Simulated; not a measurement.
# TlFe2Se2 (I4/mmm): how the settings move a calculation

How sensitive is a calculation of TlFe2Se2 (I4/mmm) to its settings? A reference run comes first, then three runs with altered input.

Program: an electronic-structure code. Level of theory: reference: DFT PBE, scalar-relativistic, plane waves, PAW. These are calculated values, not measurements.

6 further runs of the same task are left out: 4 that didn't finish, 2 set aside as unsound or not needed. Runs told in other sessions of the task aren't counted.

## Step 1: The structure to begin with

The structure is tetragonal, space group I4/mmm (No. 139). Conventional cell: a = 3.703 Å, b = 3.703 Å, c = 15.388 Å, α = 90.00°, β = 90.00°, γ = 90.00°. Around Fe (site symmetry -4m2) lie 4 Se at 2.48 Å and 4 Fe at 2.62 Å. Se (site symmetry 4mm) has 4 Fe at 2.48 Å and 4 Tl at 3.42 Å in its first shell of neighbours. Tl (site symmetry 4/mmm) is surrounded by 8 Se at 3.42 Å and 4 Tl at 3.70 Å.

Structure file:

```xyz
5
Lattice="-1.8513 1.8513 7.6942 1.8513 -1.8513 7.6942 1.8513 1.8513 -7.6942" Properties=species:S:1:pos:R:3 pbc="T T T"
Fe    0.0000    1.8513    3.8471
Fe    1.8513    0.0000    3.8471
Se    0.0000    0.0000    9.8901
Se    0.0000    0.0000    5.4984
Tl    0.0000    0.0000    0.0000
```

## Step 2: The reference run

input.yaml

```yaml
crystal:
  lattice:
    - [-1.8513461123, 1.8513461123, 7.6942334666]
    - [1.8513461123, -1.8513461123, 7.6942334666]
    - [1.8513461123, 1.8513461123, -7.6942334666]
  atoms:
    - { symbol: Fe, position: [0.75, 0.25, 0.5], spin: 2.55 }
    - { symbol: Fe, position: [0.25, 0.75, 0.5], spin: -2.55 }
    - { symbol: Se, position: [0.642695, 0.642695, 0.0] }
    - { symbol: Se, position: [0.357305, 0.357305, 0.0] }
    - { symbol: Tl, position: [0.0, 0.0, 0.0] }
basis:
  ecutwfc: 420
  ecutrho_ratio: 4
kpoints:
  mp_grid: { grid: [8, 8, 8] }
hamiltonian:
  xc: pbe
scf:
  occupations: { method: gaussian, width: 0.05 }
  lower_state_search: "off"
output:
  forces: true
  stress: true
  eigenvalues: true
  populations: true
magnetization:
  spin_polarized: true
relax:
  f_tol: 0.015
  max_steps: 40
  cell: { stress_tol: 0.15, fix: [volume] }
checkpoint:
  read: start.run
  write: ck
  compress: false
  write_wavefunctions: false
  write_every: 100000
```

Launch:

```console
> dft run input.yaml --threads 4 --pin off --max-ram 8192MiB --backend cpu --events-out ev --progress --plain --runs-dir out
```

From the output:

```text
[...]
Basis set: ecut = 420 eV, 2077 PW (Γ), FFT grids on a1+a3, a2+a3, a3, exchange–correlation on 50×50×120 points (8 copies of the dense FFT grid, shifted against one another)
[...]
Magnetic group: BNS 139.538 (UNI 1198), of the structure as read, at distance tolerance 4.7e-5 Å
k-points: 59 of 512 (time reversal used)
[...]
SCF iter   1: F=—  HF=-31344.043053 eV  |F-HF|=—  |Δ(HF+E_count)|=         —  Δρ=2.11e-6 (↑1.90e-6 ↓2.11e-6)  dr2=1.48e-8  dr2_m=7.44e-10  M=0.000 μB ∫|m|=5.071 μB  β_m=0.30  ethr=1.58e-7  ⟨swp⟩=3.0  Hψ=34765  notcnv=0
[...]
preconditioner: auto → Kerker (q_TF=auto, 2.589 Å⁻¹)  [metal: Δε(μ)=0.040 eV  Ē_g=9.937 eV  σ=0.050 eV  W_gap=0.42  n_scr=34 (ndim 8)  ℏωp=23.1 eV  f_vac=0.010  D(μ)=3.34/eV (n_scr^D=20)]
[...]
SCF iter   2: F=—  HF=-31344.043053 eV  |F-HF|=—  |Δ(HF+E_count)|=   4.16e-7  Δρ=3.64e-6 (↑3.64e-6 ↓3.54e-6)  dr2=5.03e-8  dr2_m=1.64e-9  M=-0.000 μB ∫|m|=5.071 μB  β_m=0.30  ethr=1.93e-11  ⟨swp⟩=6.6  Hψ=24794  notcnv=0
[...]
relax step   1: F+E_penalty+E_count = -31344.04305297 eV  Δ(F+E_penalty+E_count) = +0.000e0 eV  max|allowed force component| = 1.071e0 eV/Å  Δτ_max = 0.0000 Å  P = -1.912 GPa  Ω = 105.487 Å³  fix = [volume]  reactions: volume -1.912 GPa  (3 SCF iters, dr2 thre
[...]
relax step   2: F+E_penalty+E_count = -31344.18942006 eV  Δ(F+E_penalty+E_count) = -1.464e-1 eV  max|allowed force component| = 6.869e-1 eV/Å  Δτ_max = 0.0672 Å  P = -1.166 GPa  Ω = 105.487 Å³  fix = [volume]  reactions: volume -1.166 GPa  (10 SCF iters, dr2 t
Basis set: ecut = 420 eV, 2045 PW (Γ), FFT grids on a1+a3, a2+a3, a3, exchange–correlation on 50×50×120 points (8 copies of the dense FFT grid, shifted against one another)
[...]
relax step   3: F+E_penalty+E_count = -31344.28212405 eV  Δ(F+E_penalty+E_count) = -9.270e-2 eV  max|allowed force component| = 1.197e-1 eV/Å  Δτ_max = 0.1155 Å  P = +0.399 GPa  Ω = 105.487 Å³  energy of the carried Pulay correction = +1.893e-16 eV  fix = [vol
Basis set: ecut = 420 eV, 2021 PW (Γ), FFT grids on a1+a3, a2+a3, a3, exchange–correlation on 50×50×120 points (8 copies of the dense FFT grid, shifted against one another)
[...]
relax step   4: F+E_penalty+E_count = -31344.28725765 eV  Δ(F+E_penalty+E_count) = -5.134e-3 eV  max|allowed force component| = 2.569e-2 eV/Å  Δτ_max = 0.0157 Å  P = +0.006 GPa  Ω = 105.487 Å³  energy of the carried Pulay correction = +7.079e-16 eV  fix = [vol
Basis set: ecut = 420 eV, 2075 PW (Γ), FFT grids on a1+a3, a2+a3, a3, exchange–correlation on 50×50×120 points (8 copies of the dense FFT grid, shifted against one another)
[...]
relax step   5: F+E_penalty+E_count = -31344.29473143 eV  Δ(F+E_penalty+E_count) = -7.474e-3 eV  max|allowed force component| = 1.140e-1 eV/Å  Δτ_max = 0.0243 Å  P = -0.873 GPa  Ω = 105.487 Å³  fix = [volume]  reactions: volume -0.873 GPa  (12 SCF iters, dr2 t
[...]
relax step   8: F+E_penalty+E_count = -31344.29789247 eV  Δ(F+E_penalty+E_count) = -9.119e-4 eV  max|allowed force component| = 4.903e-3 eV/Å  Δτ_max = 0.0000 Å  P = -0.751 GPa  Ω = 105.487 Å³  fix = [volume]  reactions: volume -0.751 GPa  stress off target by
[...]
SCF converged after 11 iterations
Magnetization: -0.0000 μB (38.5000 up, 38.5000 down)
[...]
Free energy (F): -31344.297892 eV
[...]
E sigma→0 (E₀):  -31344.295981 eV
[...]
Fermi energy:    11.365921 eV
[...]
  P = ⅓ Tr σ = -0.7512 GPa (-7.512 kbar)
[...]
--- Relaxed structure (7 steps of the walk, 7 accepted, 1 SCFs on fresh bases) ---
[...]
```

Run time: 3.6 min. Hardware: 4 threads of Arm Neoverse V1, shared host; peak memory 0.81 GiB.

## Step 3: Changing settings: xc revpbe, mixing.algorithm msr1, mixing.beta 0.7, mixing.ndim 2, accuracy medium, lower_state_search left out

input.yaml

```yaml
crystal:
  lattice:
    - [-1.927701647631, 1.927701647631, 7.096773748231]
    - [1.927701647631, -1.927701647631, 7.096773748231]
    - [1.927701647631, 1.927701647631, -7.096773748231]
  atoms:
    - { symbol: Fe, position: [0.75, 0.25, 0.5], spin: 4.0 }
    - { symbol: Fe, position: [0.25, 0.75, 0.5], spin: -4.0 }
    - { symbol: Se, position: [0.6529456808006, 0.6529456808006, -8.465349573801e-34] }
    - { symbol: Se, position: [0.3470543191994, 0.3470543191994, 2.039625949817e-34] }
    - { symbol: Tl, position: [-5.185524993576e-19, -5.185524993576e-19, 4.315562579351e-35] }
basis:
  ecutwfc: 420
  ecutrho_ratio: 4
kpoints:
  mp_grid: { grid: [8, 8, 8] }
hamiltonian:
  xc: revpbe
scf:
  occupations: { method: gaussian, width: 0.05 }
  mixing: { algorithm: msr1, beta: 0.7, ndim: 2 }
output:
  forces: true
  stress: true
  write_density: true
  write_potential: true
  elf: true
  volumetric_format: npy
magnetization:
  spin_polarized: true
accuracy: medium
```

Launch:

```console
> dft run input.yaml --threads 4 --pin off --max-ram 8192MiB --backend cpu --events-out ev --progress --plain --runs-dir out
```

What it wrote, shortened:

```text
Warning: RAYON_NUM_THREADS=4 ignored (pool sized by the plan → 4); use --threads N
[...]
Pseudopotentials: kind: paw
Pseudopotential: Fe, paw, valence charge 16, recommended cutoff 420 eV (normal), Fe.paw
Pseudopotential: Se, paw, valence charge 16, recommended cutoff 420 eV (normal), Se.paw
Pseudopotential: Tl, paw, valence charge 13, recommended cutoff 420 eV (normal), Tl.paw
Functional definition: revPBE
[...]
Crystal: 5 atoms, lattice volume = 105.487 Å³
Basis set: ecut = 420 eV, 2083 PW (Γ), FFT grids on a1−a2, a2, a1+a3, exchange–correlation on 80×108×54 points (8 copies of the dense FFT grid, shifted against one another)
Bands: 51, of which v1, the nominal top of the filled ones, is band 39 counted from 1 (38 counted from 0)
Symmetry: 8 space group operations
Space group: I-4m2 (ITA 119), of the structure as read, at distance tolerance 4.7e-5 Å
Magnetic group: BNS 139.538 (UNI 1198), of the structure as read, at distance tolerance 4.7e-5 Å
k-points: 59 of 512 (time reversal used)
[...]
Starting moments: Σ|m| = 8 μB on 2 of 5 sites
Starting magnetic order: antiferromagnet; an inversion exchanges its spin sublattices: spin-degenerate at every k-point
[...]
SCF iter   1: F=—  HF=-31367.997098 eV  |F-HF|=—  |Δ(HF+E_count)|=         —  Δρ=4.62e-2 (↑4.62e-2 ↓4.62e-2)  dr2=3.82e0  dr2_m=1.66e0  M=-0.000 μB ∫|m|=6.158 μB  β_m=0.70  ethr=3.10e-3  ⟨swp⟩=5.9  Hψ=21421  notcnv=0  defer=28
[...]
spin=Collinear: Kerker preconditioning applied to the charge; magnetization (m = ρ↑ − ρ↓) channel mixes plain (no charge-response kernel on spin).
[...]
SCF iter  23: F=-31370.339433 eV  HF=-31370.339433 eV  |F-HF|=8.69e-8  |Δ(HF+E_count)|=  9.68e-10  Δρ=5.86e-6 (↑5.86e-6 ↓4.55e-6)  dr2=8.69e-8  dr2_m=1.62e-9  M=-0.000 μB ∫|m|=4.145 μB  ethr=9.45e-11  ⟨swp⟩=12.0  Hψ=44847  notcnv=0
[...]
SCF converged after 23 iterations
Magnetization: -0.0000 μB (38.5000 up, 38.5000 down)
Absolute magnetization: 4.1453 μB (∫|ρ↑−ρ↓|, with the PAW one-centre terms)
Spin contamination: 1.5771 ħ² per cell (⟨S²⟩ above its minimum at these occupations)
Per-site moments (μB) at R_I (Å): [(1.8650232008908127, 0.977343355541801), (-1.8650423234935771, 0.977343355541801), (8.732240543705866e-7, 0.977343355541801), (8.732240546083726e-7, 0.977343355541801), (3.8054097597188463e-7, 1.4375267735813475)]
Free energy (F): -31370.339433 eV
[...]
E sigma→0 (E₀):  -31370.337509 eV
Entropy (-TS):   -0.003848 eV (-0.770 meV/atom)
Fermi energy:    11.489871 eV
[...]
--- Forces (eV/Å), atoms counted from 1 ---
  atom   1  Fe     0.00000000    -0.00000000     0.00000000
  atom   2  Fe    -0.00000000     0.00000000     0.00000000
  atom   3  Se     0.00000000     0.00000000    -0.18194175
  atom   4  Se    -0.00000000     0.00000000     0.18194175
  atom   5  Tl     0.00000000     0.00000000    -0.00000000
[...]
--- Stress (GPa, compression-positive) ---
        1.465501       0.000000       0.000000
        0.000000       1.465501       0.000000
        0.000000      -0.000000       1.270906
  P = ⅓ Tr σ = 1.4006 GPa (14.006 kbar)
--- Band table (eV; the first three rows and the last of 118) ---
[...]
```

Wall time 68 s (4 threads of Arm Neoverse V1, shared host); peak memory 0.78 GiB.

Total energies don't compare across a change of functional; the pressure goes from -0.8 to 1.4 GPa, the absolute moment goes from 4.01 to 4.15 μB and the largest force goes from 0.00 to 0.18 eV/Å. The accuracy level and search for lower states changed too.

## Step 4: Variant: ecutrho_ratio 6, eigensolver.kind davidson, lower_state_search left out

input.yaml

```yaml
crystal:
  lattice:
    - [-1.927701647631, 1.927701647631, 7.096773748231]
    - [1.927701647631, -1.927701647631, 7.096773748231]
    - [1.927701647631, 1.927701647631, -7.096773748231]
  atoms:
    - { symbol: Fe, position: [0.75, 0.25, 0.5], spin: 4.0 }
    - { symbol: Fe, position: [0.25, 0.75, 0.5], spin: -4.0 }
    - { symbol: Se, position: [0.6529456808006, 0.6529456808006, -8.465349573801e-34] }
    - { symbol: Se, position: [0.3470543191994, 0.3470543191994, 2.039625949817e-34] }
    - { symbol: Tl, position: [-5.185524993576e-19, -5.185524993576e-19, 4.315562579351e-35] }
basis:
  ecutwfc: 420
  ecutrho_ratio: 6
kpoints:
  mp_grid: { grid: [8, 8, 8] }
hamiltonian:
  xc: pbe
scf:
  occupations: { method: gaussian, width: 0.05 }
  eigensolver: { kind: davidson }
output:
  forces: true
  stress: true
magnetization:
  spin_polarized: true
```

Launch:

```console
> dft run input.yaml --threads 4 --pin off --max-ram 8192MiB --backend cpu --events-out ev --progress --plain --runs-dir out
```

What it wrote, shortened:

```text
Warning: RAYON_NUM_THREADS=4 ignored (pool sized by the plan → 4); use --threads N
[...]
Pseudopotentials: kind: paw
Pseudopotential: Fe, paw, valence charge 16, recommended cutoff 420 eV (normal), Fe.paw
Pseudopotential: Se, paw, valence charge 16, recommended cutoff 420 eV (normal), Se.paw
Pseudopotential: Tl, paw, valence charge 13, recommended cutoff 420 eV (normal), Tl.paw
Functional definition: PBE
[...]
Crystal: 5 atoms, lattice volume = 105.487 Å³
Basis set: ecut = 420 eV, 2083 PW (Γ), FFT grids on a1+a3, a2+a3, a3, exchange–correlation on 64×64×128 points (8 copies of the dense FFT grid, shifted against one another)
Bands: 51, of which v1, the nominal top of the filled ones, is band 39 counted from 1 (38 counted from 0)
Symmetry: 8 space group operations
Space group: I-4m2 (ITA 119), of the structure as read, at distance tolerance 4.7e-5 Å
[...]
Absolute magnetization: 4.0056 μB (∫|ρ↑−ρ↓|, with the PAW one-centre terms)
Spin contamination: 1.4905 ħ² per cell (⟨S²⟩ above its minimum at these occupations)
Per-site moments (μB) at R_I (Å): [(1.8029214160076887, 0.977343355541801), (-1.8029575487716396, 0.977343355541801), (1.655615706320434e-6, 0.977343355541801), (1.655615706527082e-6, 0.977343355541801), (7.409565729653418e-7, 1.4375267735813475)]
Free energy (F): -31344.297826 eV
[...]
E sigma→0 (E₀):  -31344.295914 eV
Entropy (-TS):   -0.003824 eV (-0.765 meV/atom)
Fermi energy:    11.365922 eV
[...]
--- Forces (eV/Å), atoms counted from 1 ---
  atom   1  Fe     0.00000000     0.00000000    -0.00000000
  atom   2  Fe    -0.00000000    -0.00000000     0.00000000
  atom   3  Se     0.00000000     0.00000000     0.00490745
  atom   4  Se    -0.00000000     0.00000000    -0.00490745
  atom   5  Tl     0.00000000     0.00000000    -0.00000000
[...]
--- Stress (GPa, compression-positive) ---
       -0.743162       0.000000       0.000000
        0.000000      -0.743162       0.000000
        0.000000       0.000000      -0.767140
  P = ⅓ Tr σ = -0.7512 GPa (-7.512 kbar)
```

Run time: 43 s. Hardware: 4 threads of Arm Neoverse V1, shared host; peak memory 0.69 GiB.

Changing the numerical grids, solver and search for lower states hardly moves the energy: 0.0 meV/atom.

(Part 1 of 2 ends here.)
